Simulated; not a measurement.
# NbIr3: stress in a strained cell

Aim: deform NbIr3 (equal xy, yz and zx engineering shear strains of -2 %) and compute stress, forces and field gradients with LAPW, PAW and all-electron datasets made for the crystal.

Program: an electronic-structure code. Level of theory: DFT LDA, scalar-relativistic. These are calculated values, not measurements.

## Step 1: The system as given

It takes space group Pm-3m (No. 221, cubic). Conventional cell: a = 3.890 Å, b = 3.890 Å, c = 3.890 Å, α = 90.00°, β = 90.00°, γ = 90.00°. Nb (site symmetry m-3m) is surrounded by 12 Ir at 2.75 Å. Ir (site symmetry 4/mmm) has 4 Nb at 2.75 Å and 8 Ir at 2.75 Å in its first shell of neighbours.

Coordinates:

```
CELL_PARAMETERS angstrom
3.89000 0.00000 0.00000
0.00000 3.89000 0.00000
0.00000 0.00000 3.89000
ATOMIC_POSITIONS crystal
Nb 0.00000 0.00000 0.00000
Ir 0.00000 0.50000 0.50000
Ir 0.50000 0.00000 0.50000
Ir 0.50000 0.50000 0.00000
```

Atoms are numbered in the order of the input: Nb1, Ir2, Ir3, Ir4.

## Step 2: The deformed structure

Space group Pm-3m before, R-3m after.

## Step 3: All-electron LAPW

File input.yaml:

```yaml
crystal:
  lattice:
    - [3.89, -0.0389, -0.0389]
    - [-0.0389, 3.89, -0.0389]
    - [-0.0389, -0.0389, 3.89]
  atoms:
    - { symbol: Nb, position: [0.0, 0.0, 0.0] }
    - { symbol: Ir, position: [0.0, 0.5, 0.5] }
    - { symbol: Ir, position: [0.5, 0.0, 0.5] }
    - { symbol: Ir, position: [0.5, 0.5, 0.0] }
kpoints:
  mp_grid: { grid: [9, 9, 9] }
  band_path:
    path:
      - [0.0, 0.0, 0.0]
      - [0.5, 0.0, 0.0]
      - [0.5, -0.5, 0.5]
      - [0.4804921086, -0.5195078914, 0.4804921086]
      - [0.4804921086, 0.4804921086, 0.4804921086]
      - [0.0, 0.0, 0.0]
      - [0.5, -0.5, 0.0]
    npoints: 5
scf:
  occupations: { method: fermi_dirac, width: 0.03 }
hamiltonian:
  xc: lda
  pseudopotentials: { kind: all_electron, lapw: { basis_error: 0.001 } }
output:
  forces: true
  stress: true
  eigenvalues: true
```

Command:

```bash
dft run input.yaml --threads 1 --pin off --max-ram 4096MiB --backend cpu --events-out ev --progress --plain --runs-dir out
```

Standard output (excerpt; [...] marks lines left out):

```text
LAPW: plane waves up to 8.583 Å⁻¹, error target 1.0e-3 eV per atom; small_component_spin mean_spin; Nb in spheres of 1.362 Å, 29 of its electrons in bands, Dirac shells []; Ir in spheres of 1.362 Å, 41 of its electrons in bands, Dirac shells []
[...]
Pseudopotentials: kind: all_electron
Pseudopotential: Nb, LAPW, valence charge 29, Koelling and Harmon's equation, gaussian nucleus
Pseudopotential: Ir, LAPW, valence charge 41, Koelling and Harmon's equation, gaussian nucleus
Functional definition: SPW92
[...]
Crystal: 4 atoms, lattice volume = 58.846 Å³
Basis set: ecut = 280.6408492133047 eV, 619 PW (Γ), exchange–correlation at level 2
Bands: 92, of which v1, the nominal top of the filled ones, is band 76 counted from 1 (75 counted from 0)
Symmetry: 12 space group operations
Space group: R-3m (ITA 166), of the structure as read, at distance tolerance 3.9e-5 Å
k-points: 85 of 729
[...]
SCF iter   1: F=—  HF=-1558103.466255 eV  |F-HF|=—  |Δ(HF+E_count)|=         —  Δρ=6.37e-2  dr2=4.81e0  ethr=3.17e-3  ⟨swp⟩=2.0  Hψ=47497  notcnv=0
[...]
the basis was enlarged: its passes take 1.4 MiB over the memory plan, 1 of 1 planned eigensolver slots
[...]
SCF iter  12: F=-1558101.330851 eV  HF=-1558101.330851 eV  |F-HF|=7.66e-8  |Δ(HF+E_count)|=   3.70e-8  Δρ=5.31e-6  dr2=4.29e-8  ethr=8.90e-11  ⟨swp⟩=2.0  Hψ=22836  notcnv=0
[...]
NSCF: frozen V_eff on 31 k-points
SCF converged after 12 iterations
Free energy (F): -1558101.330851 eV
[...]
E sigma→0 (E₀):  -1558101.328927 eV
Entropy (-TS):   -0.003849 eV (-0.962 meV/atom)
Fermi energy:    28.871422 eV
[...]
--- Forces (eV/Å), atoms counted from 1 ---
  atom   1  Nb    -0.00000000     0.00000000     0.00000000
  atom   2  Ir     0.00000000    -0.00000000    -0.00000000
  atom   3  Ir    -0.00000000     0.00000000     0.00000000
  atom   4  Ir    -0.00000000     0.00000000     0.00000000
[...]
--- Stress (GPa, compression-positive) ---
       -7.128250       5.131600       5.131600
        5.131600      -7.128250       5.131600
        5.131600       5.131600      -7.128250
  P = ⅓ Tr σ = -7.1283 GPa (-71.283 kbar)
--- Band table (eV; the first three rows and the last of 85) ---
[...]
```

Wall time 3.2 min (1 thread of Intel Xeon Platinum 8259CL at 2.50GHz (Skylake/Cascade Lake), shared host); peak memory 1.3 GiB.

Result: pressure -7.13 GPa; no gap.

## Step 4: PAW with frozen cores

File input.yaml:

```yaml
crystal:
  lattice:
    - [3.89, -0.0389, -0.0389]
    - [-0.0389, 3.89, -0.0389]
    - [-0.0389, -0.0389, 3.89]
  atoms:
    - { symbol: Nb, position: [0.0, 0.0, 0.0] }
    - { symbol: Ir, position: [0.0, 0.5, 0.5] }
    - { symbol: Ir, position: [0.5, 0.0, 0.5] }
    - { symbol: Ir, position: [0.5, 0.5, 0.0] }
kpoints:
  mp_grid: { grid: [9, 9, 9] }
scf:
  occupations: { method: fermi_dirac, width: 0.03 }
hamiltonian:
  xc: lda
  pseudopotentials: { kind: paw }
output:
  forces: true
  stress: true
  eigenvalues: true
  efg: { contact_densities: true }
```

Command:

```bash
dft run input.yaml --threads 1 --pin off --max-ram 4096MiB --backend cpu --events-out ev --progress --plain --runs-dir out
```

Standard output (excerpt; [...] marks lines left out):

```text
Nb, Ir: output.efg is read without spin–orbit coupling, which moves field gradients at and beside such atoms by some per cent and up to a factor of two; PAW files take it under magnetization.noncollinear and magnetization.spin_orbit
[...]
Pseudopotentials: kind: paw
Pseudopotential: Nb, paw, valence charge 13, recommended cutoff 420 eV (normal)
Pseudopotential: Ir, paw, valence charge 17, recommended cutoff 420 eV (normal)
Functional definition: SPW92
[...]
Crystal: 4 atoms, lattice volume = 58.846 Å³
Basis set: ecut = 420 eV, 1165 PW (Γ)
Bands: 39, of which v1, the nominal top of the filled ones, is band 32 counted from 1 (31 counted from 0)
Symmetry: 12 space group operations
Space group: R-3m (ITA 166), of the structure as read, at distance tolerance 3.9e-5 Å
k-points: 85 of 729
[...]
--- Stress (GPa, compression-positive) ---
       -7.150805       5.132886       5.132886
        5.132886      -7.150805       5.132886
        5.132886       5.132886      -7.150805
  P = ⅓ Tr σ = -7.1508 GPa (-71.508 kbar)
--- PAW observables at the nuclei: V_zz in 10²¹ V/m², potentials from the cell's mean, atoms counted from 1 ---
  atom   1  Nb V_zz =    -1.546666   η = 0.0000   by run symmetry: allowed
            electrostatic potential = -6153.231340 V   contact ρ = 538589.541328 e/Å³
  atom   2  Ir V_zz =    -4.832657   η = 0.9885   by run symmetry: allowed
            electrostatic potential = -15796.084265 V   contact ρ = 11123809.881875 e/Å³
  atom   3  Ir V_zz =    -4.832657   η = 0.9885   by run symmetry: allowed
            electrostatic potential = -15796.084265 V   contact ρ = 11123809.881875 e/Å³
  atom   4  Ir V_zz =    -4.832657   η = 0.9885   by run symmetry: allowed
            electrostatic potential = -15796.084265 V   contact ρ = 11123809.881875 e/Å³
--- Band table (eV; the first three rows and the last of 85) ---
[...]
```

Wall time 9.9 s (1 thread of Intel Xeon Platinum 8259CL at 2.50GHz (Skylake/Cascade Lake), shared host); peak memory 0.55 GiB.

In short: pressure -7.15 GPa; no gap; Vzz Nb1 -1.55 (η = 0.00), Ir2 -4.83 (η = 0.99) (10²¹ V/m²).

## Step 5: All-electron PAW on datasets made for the crystal

input.yaml, as its differences from that of step 4:

```diff
@@ -16,3 +16,3 @@
   xc: lda
-  pseudopotentials: { kind: paw }
+  pseudopotentials: { kind: all_electron, datasets: crystal }
 output:
```

Command:

```bash
dft run input.yaml --threads 1 --pin off --max-ram 4096MiB --backend cpu --events-out ev --progress --plain --runs-dir out
```

Standard output (excerpt; [...] marks lines left out):

```text
[...]
band count auto-derived: 41 (N_el = 64.0; filled up to band 32; 39 by the electrons, moments and atoms)
Nb, Ir: output.efg is read without spin–orbit coupling, which moves field gradients at and beside such atoms by some per cent and up to a factor of two; PAW files take it under magnetization.noncollinear and magnetization.spin_orbit
[...]
Pseudopotentials: kind: all_electron
Pseudopotential: Nb, paw, valence charge 13, recommended cutoff 280 eV (normal), Koelling and Harmon's equation, gaussian nucleus
Pseudopotential: Ir, paw, valence charge 17, recommended cutoff 280 eV (normal), Koelling and Harmon's equation, gaussian nucleus
Functional definition: SPW92
[...]
Crystal: 4 atoms, lattice volume = 58.846 Å³
Basis set: ecut = 280 eV, 619 PW (Γ)
Bands: 41, of which v1, the nominal top of the filled ones, is band 32 counted from 1 (31 counted from 0)
[...]
--- Stress (GPa, compression-positive) ---
       -7.128867       5.131692       5.131692
        5.131692      -7.128867       5.131692
        5.131692       5.131692      -7.128867
  P = ⅓ Tr σ = -7.1289 GPa (-71.289 kbar)
--- PAW observables at the nuclei: V_zz in 10²¹ V/m², potentials from the cell's mean, atoms counted from 1 ---
  atom   1  Nb V_zz =    -1.601890   η = 0.0000   by run symmetry: allowed
            electrostatic potential = -6149.183227 V   contact ρ = 538638.445435 e/Å³
  atom   2  Ir V_zz =    -4.792457   η = 0.9905   by run symmetry: allowed
            electrostatic potential = -15789.650575 V   contact ρ = 11117233.555485 e/Å³
  atom   3  Ir V_zz =    -4.792457   η = 0.9905   by run symmetry: allowed
            electrostatic potential = -15789.650574 V   contact ρ = 11117233.555435 e/Å³
  atom   4  Ir V_zz =    -4.792457   η = 0.9905   by run symmetry: allowed
            electrostatic potential = -15789.650574 V   contact ρ = 11117233.555505 e/Å³
--- Band table (eV; the first three rows and the last of 85) ---
[...]
```

Run time: 67 s. Hardware: 1 thread of Intel Xeon Platinum 8259CL at 2.50GHz (Skylake/Cascade Lake), shared host; peak memory 1.2 GiB.

Result: pressure -7.13 GPa; no gap; Vzz Nb1 -1.60 (η = 0.00), Ir2 -4.79 (η = 0.99) (10²¹ V/m²).

## Step 6: Side by side

Stress (GPa, compression positive):

```
          method     xx     yy     zz    yz    xz    xy
            LAPW  -7.13  -7.13  -7.13  5.13  5.13  5.13
             PAW  -7.15  -7.15  -7.15  5.13  5.13  5.13
crystal datasets  -7.13  -7.13  -7.13  5.13  5.13  5.13
```

| method | pressure (GPa) | Vzz Nb1 (10²¹ V/m²) | Vzz Ir2 (10²¹ V/m²) | SCF cycles, by the record's count |
| --- | --- | --- | --- | --- |
| LAPW | -7.13 | – | – | 12 |
| PAW | -7.15 | -1.55 | -4.83 | 6 |
| crystal datasets | -7.13 | -1.60 | -4.79 | 12 |

## Step 7: Outcome

| quantity | value |
| --- | --- |
| pressure | LAPW -7.13, PAW -7.15, crystal datasets -7.13 GPa |
| largest shear or deviatoric stress (LAPW) | 5.13 GPa |

In words: The largest part of the stress beyond the pressure is 5.13 GPa in size; the atoms are carried along and not relaxed. No run of the undeformed cell stands beside it, so pressure and stress hold what the given cell had before the change, as far as its symmetry allows. PAW: stress within 0.03 GPa of LAPW. Crystal datasets: stress within 0.01 GPa of LAPW. Spin-orbit coupling is left out, though the cell holds Ir; in elements this heavy it can shift bands and gaps by tenths of an eV.
